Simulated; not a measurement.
# LuInCo4 (F-43m): from the first guess to the electronic structure, part 2 of 2

Aim: bring LuInCo4 (F-43m) to zero pressure, then compute its bands, density of states and charges.

DFT LDA, scalar-relativistic, plane waves, PAW. Earlier steps stand in the parts before.

**5. Bands and density of states at the final cell**

Input file input.yaml:

```yaml
crystal:
  lattice:
    - [0.0, 3.3890486347, 3.3890486347]
    - [3.3890486347, 0.0, 3.3890486347]
    - [3.3890486347, 3.3890486347, 0.0]
  atoms:
    - { symbol: Lu, position: [0.75, 0.75, 0.75] }
    - { symbol: In, position: [0.0, 0.0, 0.0] }
    - { symbol: Co, position: [0.374355017, 0.8769349489, 0.374355017], spin: 0.87 }
    - { symbol: Co, position: [0.374355017, 0.374355017, 0.374355017], spin: 0.87 }
    - { symbol: Co, position: [0.8769349489, 0.374355017, 0.374355017], spin: 0.87 }
    - { symbol: Co, position: [0.374355017, 0.374355017, 0.8769349489], spin: 0.87 }
basis:
  ecutwfc: 420
  ecutrho_ratio: 4
kpoints:
  mp_grid: { grid: [10, 10, 10] }
  band_path:
    path:
      - [[0.0, 0.0, 0.0], [-0.5, -0.5, 0.0], [-0.375, -0.375, 0.25]]
      - [[-0.375, 0.0, 0.375], [0.0, 0.0, 0.0], [0.0, 0.0, 0.5], [-0.5, -0.25, 0.25], [-0.5, -0.5, 0.0]]
    npoints: 14
hamiltonian:
  xc: lda
scf:
  occupations: { method: gaussian, width: 0.05 }
  lower_state_search: "off"
  n_extra_bands: 35
output:
  forces: true
  stress: true
  eigenvalues: true
  populations: true
  hubbard: { sites: [{ species: Lu, l: f }] }
  dos: { projected: true, de: 0.02, nscf_kmesh: { grid: [15, 15, 15] } }
  bader: true
magnetization:
  spin_polarized: true
checkpoint:
  read: start.run
  write: ck
  compress: false
  write_wavefunctions: false
  write_every: 100000
```

It reads its starting density from start.run, saved by an earlier run on this cell.

Command:

```bash
$ dft run input.yaml --threads 2 --pin off --max-ram 5120MiB --backend cpu --events-out ev --progress --plain --runs-dir out
```

The log of the run:

```text
Warning: RAYON_NUM_THREADS=2 ignored (pool sized by the plan → 2); use --threads N
Lu: projections on atomic orbitals take those of the free atom [Kr 4d10] 4f14 5s2 5p6 5d1 6s2, of charge +0.00 (hamiltonian.pseudopotentials.projection_atoms); the dataset's partial waves leave at most 5.1e-5 of an orbital's norm unspanned inside its sphere
scf.n_extra_bands = 35 over 53 filled bands (N_el = 106.0): the run solves 88 bands
Engine: dft, x86_64-unknown-linux-gnu
Pseudopotentials: kind: paw
Pseudopotential: Lu, paw, valence charge 25, recommended cutoff 420 eV (normal), Lu.paw
Pseudopotential: In, paw, valence charge 13, recommended cutoff 420 eV (normal), In.paw
Pseudopotential: Co, paw, valence charge 17, recommended cutoff 420 eV (normal), Co.paw
Functional definition: SPW92
  exchange = slater_x
  correlation = pw_c
Crystal: 6 atoms, lattice volume = 77.851 Å³
Basis set: ecut = 420 eV, 1471 PW (Γ)
Bands: 88, of which v1, the nominal top of the filled ones, is band 53 counted from 1 (52 counted from 0)
Symmetry: 24 space group operations
Space group: F-43m (ITA 216), of the structure as read, at distance tolerance 4.3e-5 Å
Magnetic group: BNS 216.74 (UNI 1576), of the structure as read, at distance tolerance 4.3e-5 Å
k-points: 47 of 1000 (time reversal used)
Non-local potential: Lu, projectors of the file, l = 0: 3, l = 1: 2, l = 2: 2, l = 3: 3
Non-local potential: In, projectors of the file, l = 0: 2, l = 1: 2, l = 2: 2, l = 3: 2
Non-local potential: Co, projectors of the file, l = 0: 3, l = 1: 2, l = 2: 3, l = 3: 1
PAW form: soft (Blöchl's): semilocal exchange-correlation on the pseudo side does not see the compensation charge
PAW frozen core: Lu, regenerated for the run's functional, and the local potential with it (the file was generated under x = pbe(κ = 0.804, μ = 0.2195149727645171), c = pbe(β = 0.06672455060314922))
PAW frozen core: In, regenerated for the run's functional, and the local potential with it (the file was generated under x = pbe(κ = 0.804, μ = 0.2195149727645171), c = pbe(β = 0.06672455060314922))
PAW frozen core: Co, regenerated for the run's functional, and the local potential with it (the file was generated under x = pbe(κ = 0.804, μ = 0.2195149727645171), c = pbe(β = 0.06672455060314922))
PAW one-centre angular grid: Lu, 590 points (default); XC on 64 Gauss nodes
PAW one-centre angular grid: In, 590 points (default); XC on 64 Gauss nodes
PAW one-centre angular grid: Co, 590 points (default); XC on 64 Gauss nodes
Initial density: read from a saved state, or passed on in memory by an earlier SCF of this step, an earlier step, the calling program or the single point that the run made first
Starting moments: Σ|m| = 3.48 μB on 4 of 6 sites; this step starts from the density that it was given
Initial wavefunctions: pseudopotential atomic-orbital guess
Functional: x = slater, c = lda
iter 1 solved again at ethr=7.28e-9 eV; its pass at ethr=3.10e-3 eV (dr2=7.72e-6 eV) is discarded
SCF iter   1: F=—  HF=-40202.557862 eV  |F-HF|=—  |Δ(HF+E_count)|=         —  Δρ=1.21e-7 (↑1.21e-7 ↓7.63e-8)  dr2=1.19e-11  dr2_m=1.27e-12  M=2.931 μB ∫|m|=3.469 μB  β_m=0.30  ethr=7.28e-9  ⟨swp⟩=6.7  Hψ=88171  notcnv=0  defer=2
eigensolver tolerance schedule: the retry pair's looser diagonalisation over-reported the residual by 648214.43 of it (diagonalisation noise at an unbounded share of the residual, at the tolerance the schedule requests for it); recorded, not acted on — ethr = c·dr2/N_el stays at c = 1.0e-1
preconditioner: auto → Kerker (q_TF=auto, 2.872 Å⁻¹)  [metal: Δε(μ)=0.004 eV  Ē_g=18.919 eV  σ=0.050 eV  W_gap=0.05  n_scr=26 (ndim 8)  ℏωp=35.7 eV  f_vac=0.000  D(μ)=5.06/eV (n_scr^D=58)]
spin=Collinear: Kerker preconditioning applied to the charge; magnetization (m = ρ↑ − ρ↓) channel mixes plain (no charge-response kernel on spin).
SCF iter   2: F=-40202.557877 eV  HF=-40202.557877 eV  |F-HF|=0.00e0  |Δ(HF+E_count)|=   1.49e-5  Δρ=5.20e-8 (↑4.05e-8 ↓5.20e-8)  dr2=5.19e-12  dr2_m=1.00e-12  M=2.931 μB ∫|m|=3.469 μB  ethr=1.00e-12  ⟨swp⟩=11.1  Hψ=40116  notcnv=0
SCF 1 converged in 2 iterations: F = -40202.557877 eV  dr2 = 5.19e-12
NSCF: frozen V_eff on 86 k-points
NSCF: frozen V_eff on 120 k-points
SCF converged after 2 iterations
Magnetization: 2.9312 μB (54.4656 up, 51.5344 down)
Absolute magnetization: 3.4713 μB (∫|ρ↑−ρ↓|, with the PAW one-centre terms)
Spin contamination: 0.0618 ħ² per cell (⟨S²⟩ above its minimum at these occupations)
Per-site moments (μB) at R_I (Å): [(-0.07350645533101208, 1.1596937146191186), (-0.02107126071652227, 1.158606257539308), (0.7953892303648562, 0.9834223056567643), (0.7953892303648562, 0.9834223056567643), (0.7953892303648563, 0.9834223056567643), (0.7953892303648571, 0.9834223056567643)]
Free energy (F): -40202.557877 eV
Harris-Foulkes:  -40202.557877 eV  (|F-HF|=0.00e0)
Internal energy: -40202.551552 eV  (E = F + TS)
E sigma→0 (E₀):  -40202.554714 eV
Entropy (-TS):   -0.006324 eV (-1.054 meV/atom)
Fermi energy:    19.007933 eV
--- Per-component energies (eV) ---
  E_band       = -688.592173
  E_kinetic    = 2506.358384
  E_local      = -18520.665287  (includes V_loc(G=0)·N_el)
  E_nonlocal   = 2796.987855
  E_hartree    = 7823.572197
  E_xc         = -1069.203555
  E_vxc        = -1189.018218  (∫ρ·V_xc dr)
  E_paw        = -16968.001510  (= ΣΔE_a)
  E_vpaw       = -1929.399618  (= ΣTr[D̂ρ^β])
  E_aug_tail   = 0.000206  (compensation charges beyond the density's cutoff)
  E_ewald      = -16775.876016
  E_core_change = 4.276174  (= ΣΔE_core)
  E_smearing   = -0.006324  (= −TS)
  E_closure    = 0.000000  (closes the sum)
  Σ components = -40202.557877   (vs F -40202.557877, Δ=0.00e0)
--- Forces (eV/Å), atoms counted from 1 ---
  atom   1  Lu     0.00000000    -0.00000000     0.00000000
  atom   2  In     0.00000000     0.00000000    -0.00000000
  atom   3  Co    -0.00003284     0.00003284    -0.00003284
  atom   4  Co     0.00003284     0.00003284     0.00003284
  atom   5  Co     0.00003284    -0.00003284    -0.00003284
  atom   6  Co    -0.00003284    -0.00003284     0.00003284
  max |Σ_I F_I| component: 1.14e-16 eV/Å
--- Stress (GPa, compression-positive) ---
       -0.000529      -0.000000       0.000000
       -0.000000      -0.000529      -0.000000
        0.000000      -0.000000      -0.000529
  P = ⅓ Tr σ = -0.0005 GPa (-0.005 kbar)
--- Band table (eV; the first three rows and the last of 94) ---
  k-point 0 ↑: bands = ["-75.4590", "-75.3969", "-75.3969", "-75.3969", "-39.5857", "-39.2762", "-39.2762", "-39.2762", "-39.0608", "-39.0608", "-38.9956", "-38.9956", "-38.9956", "-38.9173", "-38.9173", "-38.9173", "-36.0313", "-6.8738", "-6.8738", "-6.8738", "4.6157", "4.6157", "4.6157", "4.6215", "4.6215", "9.3660", "13.8495", "14.8212", "14.8212", "14.8212", "15.0327", "15.0468", "15.0468", "15.0468", "15.2353", "15.2353", "15.2353", "15.3811", "15.3811", "15.3811", "16.0830", "16.0830", "18.0013", "18.0013", "18.0013", "18.0971", "18.0971", "18.1380", "18.1380", "18.1380", "18.7143", "18.7143", "18.7143", "19.4020", "19.4020", "19.4020", "19.4967", "20.2670", "20.2670", "22.3353", "24.0135", "24.0135", "24.0135", "27.0552", "27.0552", "27.0552", "28.9005", "29.2950", "29.2950", "29.2950", "30.8769", "30.8769", "33.9185", "33.9185", "33.9185", "37.3150", "37.3150", "37.3150", "40.6422", "40.6422", "41.9851", "42.0818", "42.0818", "42.0818", "43.1766", "43.1766", "43.1766", "43.3563"]
  k-point 1 ↑: bands = ["-75.4578", "-75.3980", "-75.3969", "-75.3969", "-39.5792", "-39.2785", "-39.2743", "-39.2743", "-39.0594", "-39.0594", "-39.0001", "-38.9958", "-38.9958", "-38.9204", "-38.9204", "-38.9173", "-36.0311", "-6.8760", "-6.8737", "-6.8737", "4.6113", "4.6113", "4.6126", "4.6253", "4.6253", "9.4851", "13.8632", "14.7830", "14.8318", "14.8318", "15.0278", "15.0311", "15.0311", "15.0460", "15.1240", "15.2386", "15.2386", "15.4343", "15.4636", "15.4636", "16.1104", "16.1104", "17.8412", "17.8847", "17.8847", "18.0536", "18.0536", "18.1339", "18.1582", "18.1582", "18.4594", "18.5533", "18.5533", "19.3748", "19.3748", "19.4020", "19.6493", "20.5412", "20.5412", "22.4174", "23.9789", "23.9789", "23.9811", "26.8559", "26.9647", "26.9647", "29.0701", "29.3199", "29.3199", "30.1598", "30.8941", "30.8941", "34.0424", "34.1172", "34.1172", "36.5469", "37.1024", "37.1024", "40.8546", "40.8546", "41.4475", "41.5815", "41.5815", "42.1674", "42.8517", "43.2201", "43.2201", "43.2328"]
  k-point 2 ↑: bands = ["-75.4547", "-75.4012", "-75.3969", "-75.3969", "-39.5612", "-39.2856", "-39.2695", "-39.2695", "-39.0551", "-39.0551", "-39.0121", "-38.9966", "-38.9966", "-38.9289", "-38.9289", "-38.9173", "-36.0306", "-6.8817", "-6.8737", "-6.8737", "4.6035", "4.6068", "4.6068", "4.6282", "4.6282", "9.8330", "13.8154", "14.6837", "14.8670", "14.8670", "14.9963", "15.0073", "15.0073", "15.0442", "15.0474", "15.2488", "15.2488", "15.4619", "15.6607", "15.6607", "16.1966", "16.1966", "17.4736", "17.5869", "17.5869", "17.8216", "17.8216", "17.9363", "18.1232", "18.1658", "18.1658", "18.4455", "18.4455", "19.3556", "19.3556", "19.4018", "19.7387", "21.0366", "21.0366", "22.8649", "23.5781", "23.7971", "23.7971", "26.8683", "26.8683", "27.3843", "29.3102", "29.3943", "29.3943", "31.0704", "31.0704", "31.8957", "34.0381", "34.0381", "34.4071", "34.9216", "37.2652", "37.2652", "40.0098", "40.0098", "40.4439", "41.5259", "41.5328", "41.5328", "41.6159", "42.7885", "43.3769", "43.3769"]
  k-point 46 ↓: bands = ["-74.5090", "-74.5046", "-74.4750", "-74.4750", "-38.4612", "-38.4434", "-38.2799", "-38.2785", "-38.1973", "-38.1892", "-38.1618", "-38.1580", "-38.1175", "-38.1136", "-38.0900", "-38.0899", "-36.0615", "-6.9366", "-6.9314", "-6.9262", "4.5729", "4.5865", "4.5866", "4.6127", "4.6176", "12.1443", "13.6600", "14.4641", "14.5881", "14.9954", "15.0015", "15.0115", "15.0208", "15.0258", "15.0319", "15.0886", "16.2330", "16.3979", "16.5608", "16.6598", "16.7042", "16.7729", "17.0899", "17.3008", "17.4322", "17.6005", "17.6949", "18.1553", "18.2737", "18.3004", "18.5675", "18.6340", "19.2556", "19.2637", "19.4051", "19.7537", "20.8122", "22.2094", "22.5257", "22.5772", "23.2053", "25.2279", "26.4895", "26.7920", "27.9569", "28.6348", "29.6351", "29.6626", "30.9173", "31.8807", "32.1453", "33.2046", "33.3054", "33.6803", "34.7227", "35.5449", "35.7203", "36.2506", "37.3974", "37.8795", "38.4757", "39.6841", "40.3051", "40.4889", "41.4279", "42.1840", "43.0882", "43.9349"]
--- Löwdin populations: 6 sites ---
  site symbol       q [e]    m [muB]
     0     Lu     25.3220    -0.1569
     1     In     13.4473    -0.0665
     2     Co     16.6454     0.8029
     3     Co     16.6454     0.8029
     4     Co     16.6454     0.8029
     5     Co     16.6454     0.8029
  spilling = 0.006122 (of n_electrons = 106.000000)
--- Bader charges: 6 sites ---
  site symbol  charge [e]  shift [e]    m [muB]
     0     Lu      1.3109     0.0000    -0.1052
     1     In      0.2661     0.0001    -0.0546
     2     Co     -0.3943     0.0000     0.7727
     3     Co     -0.3943     0.0000     0.7727
     4     Co     -0.3943     0.0000     0.7727
     5     Co     -0.3943     0.0000     0.7727
  estimated error of the sums over rays = 7.7e-4 e
--- Occupation matrices: 1 shell (Löwdin-built; ε = 2.00e-2, provisional) ---
  Lu0 f_4F: site group Td (-43m)
  Lu0 f_4F up     Tr n = 6.9915  λ = 0.998 0.999 0.999 0.999 0.999 0.999 0.999  [7× z3 0.14 (T1 0.43) T1(0.43)]
  Lu0 f_4F dn     Tr n = 6.9895  λ = 0.998 0.998 0.998 0.998 0.999 0.999 0.999  [7× z3 0.14 (T1 0.43) T1(0.43)]
  Tr n, λ and their labels are of the run-group-symmetrised matrices; stabiliser: 48 of 48 elements of G0×{1,Θ} (closed), max defect 1.2e-3 at τ = 4.2e-3
```

Run time: 1.7 min. Hardware: 2 threads of Intel Xeon 6975P-C (Granite Rapids), shared host; peak memory 1.2 GiB.

This gives: volume 12.975 Å³/atom, pressure 0.00 GPa, no gap, moments in the atoms' spheres Lu -0.07; Co 0.80 μB.

Levels next to the Fermi level at the named points, in eV from the Fermi level:

| point | filled | empty |
| --- | --- | --- |
| Γ ↑ | -0.29 -0.29 -0.29 | 0.39 0.39 0.39 |
| X ↑ | -0.82 -0.78 -0.58 | 1.09 1.30 1.30 |
| U ↑ | -0.76 -0.54 -0.39 | 0.25 1.25 2.71 |
| K ↑ | -0.76 -0.54 -0.39 | 0.25 1.25 2.71 |
| L ↑ | -0.91 -0.76 -0.76 | 0.39 0.66 0.75 |
| W ↑ | -0.51 -0.36 -0.09 | 1.45 3.17 3.23 |
| Γ ↓ | -0.06 -0.06 -0.06 | 0.12 0.12 0.12 |
| X ↓ | -0.06 -0.06 -0.01 | 0.06 0.12 1.47 |
| U ↓ | -0.72 -0.35 -0.18 | 0.12 0.30 0.36 |
| K ↓ | -0.72 -0.35 -0.18 | 0.12 0.30 0.36 |
| L ↓ | -0.16 -0.16 -0.11 | 0.12 0.12 0.96 |
| W ↓ | -0.62 -0.53 -0.44 | 0.27 0.29 0.42 |

Bands that cross the Fermi level on the path (counted from 0), with the number of crossings: 53 ↑: 3, 54 ↑: 3, 55 ↑: 2, 50 ↓: 7, 51 ↓: 5, 52 ↓: 3.

States per cell in windows of 1 eV (zero at the Fermi level), total and by projection:

| from | to | up | down | Co 3d | Lu 4f | Lu 5d | In 5p |
| --- | --- | --- | --- | --- | --- | --- | --- |
| -7 | -6 | 0.19 | 0.18 | 0.04 | 0.00 | 0.05 | 0.03 |
| -6 | -5 | 0.93 | 0.82 | 0.40 | 0.01 | 0.24 | 0.35 |
| -5 | -4 | 2.38 | 1.56 | 1.04 | 1.62 | 0.24 | 0.41 |
| -4 | -3 | 9.14 | 8.54 | 3.81 | 12.12 | 0.48 | 0.59 |
| -3 | -2 | 5.73 | 4.47 | 8.60 | 0.16 | 0.42 | 0.42 |
| -2 | -1 | 4.89 | 4.95 | 8.26 | 0.04 | 0.68 | 0.21 |
| -1 | 0 | 5.27 | 4.94 | 9.24 | 0.02 | 0.41 | 0.11 |
| 0 | 1 | 1.78 | 3.97 | 4.57 | 0.01 | 0.32 | 0.33 |
| 1 | 2 | 0.90 | 1.74 | 1.51 | 0.00 | 0.38 | 0.50 |
| 2 | 3 | 1.14 | 0.60 | 0.45 | 0.00 | 0.74 | 0.11 |
| 3 | 4 | 2.33 | 2.26 | 0.86 | 0.00 | 2.41 | 0.33 |
| 4 | 5 | 1.17 | 1.69 | 0.38 | 0.00 | 1.11 | 0.27 |
| 5 | 6 | 0.51 | 0.58 | 0.11 | 0.00 | 0.36 | 0.05 |

The projection uses the shells of the potentials' files: it has no valence p orbitals on Lu, Co, so such weight is missing from the shares.

How the shells are filled (orbitals counted by the eigenvalues of the occupation matrices):

| shell | channel | electrons | over 0.8 | 0.2 to 0.8 | under 0.2 |
| --- | --- | --- | --- | --- | --- |
| Lu 4f (atom 1) | up | 6.99 | 7 | 0 | 0 |
| Lu 4f (atom 1) | down | 6.99 | 7 | 0 | 0 |

Spin moments on the atoms, as numbers (put along z; the direction is arbitrary without spin–orbit coupling):

| atom | x (μB) | y (μB) | z (μB) |
| --- | --- | --- | --- |
| Lu1 | 0.00 | 0.00 | -0.07 |
| In2 | 0.00 | 0.00 | -0.02 |
| Co3 | 0.00 | 0.00 | 0.80 |
| Co4 | 0.00 | 0.00 | 0.80 |
| Co5 | 0.00 | 0.00 | 0.80 |
| Co6 | 0.00 | 0.00 | 0.80 |

**6. Outcome**

This closing draws on all 2 parts. Changes of volume or cell count from the first structure of part 1.

```
                 quantity                                                                      value
              space group                                                            F-43m (No. 216)
        conventional cell  a = 6.778 Å, b = 6.778 Å, c = 6.778 Å, α = 90.00°, β = 90.00°, γ = 90.00°
                   volume                                                             12.975 Å³/atom
                 pressure                                                                   0.00 GPa
                      gap                                                               none (metal)
states at the Fermi level    about 7.7 (mean within 0.5 eV; 5.9 at the level itself) per eV per cell
  spin moments in spheres                                                       Lu -0.07; Co 0.80 μB
            Bader charges                                             Lu +1.31; In +0.27; Co -0.39 e
```

What this shows: From the first run shown, the volume went from 14.38 to 12.98 Å³/atom (-9.7 %) in 2 runs, where the pressure is zero within 0.01 GPa. Only this one magnetic order is considered here. There is no gap at this level of theory; the largest share of the states at the Fermi level is Co 3d (93 % of the projected weight). The Bader partition leaves Lu most positive, at +1.31 e. Measured lattice constant a of LuInCo4: 7.03874 Å (300 K; powder; “Unusual strong ferromagnetism in site-ordered cubic Laves phase compound LuInCo4 with Co-pyrochlore lattice”, 2024, arxiv:2408.12166). This calculation gives 6.778 Å (-3.7 %). The calculation is for 0 K without zero-point motion. Spin–orbit coupling is left out, though the cell holds Lu; it splits the 4f levels.
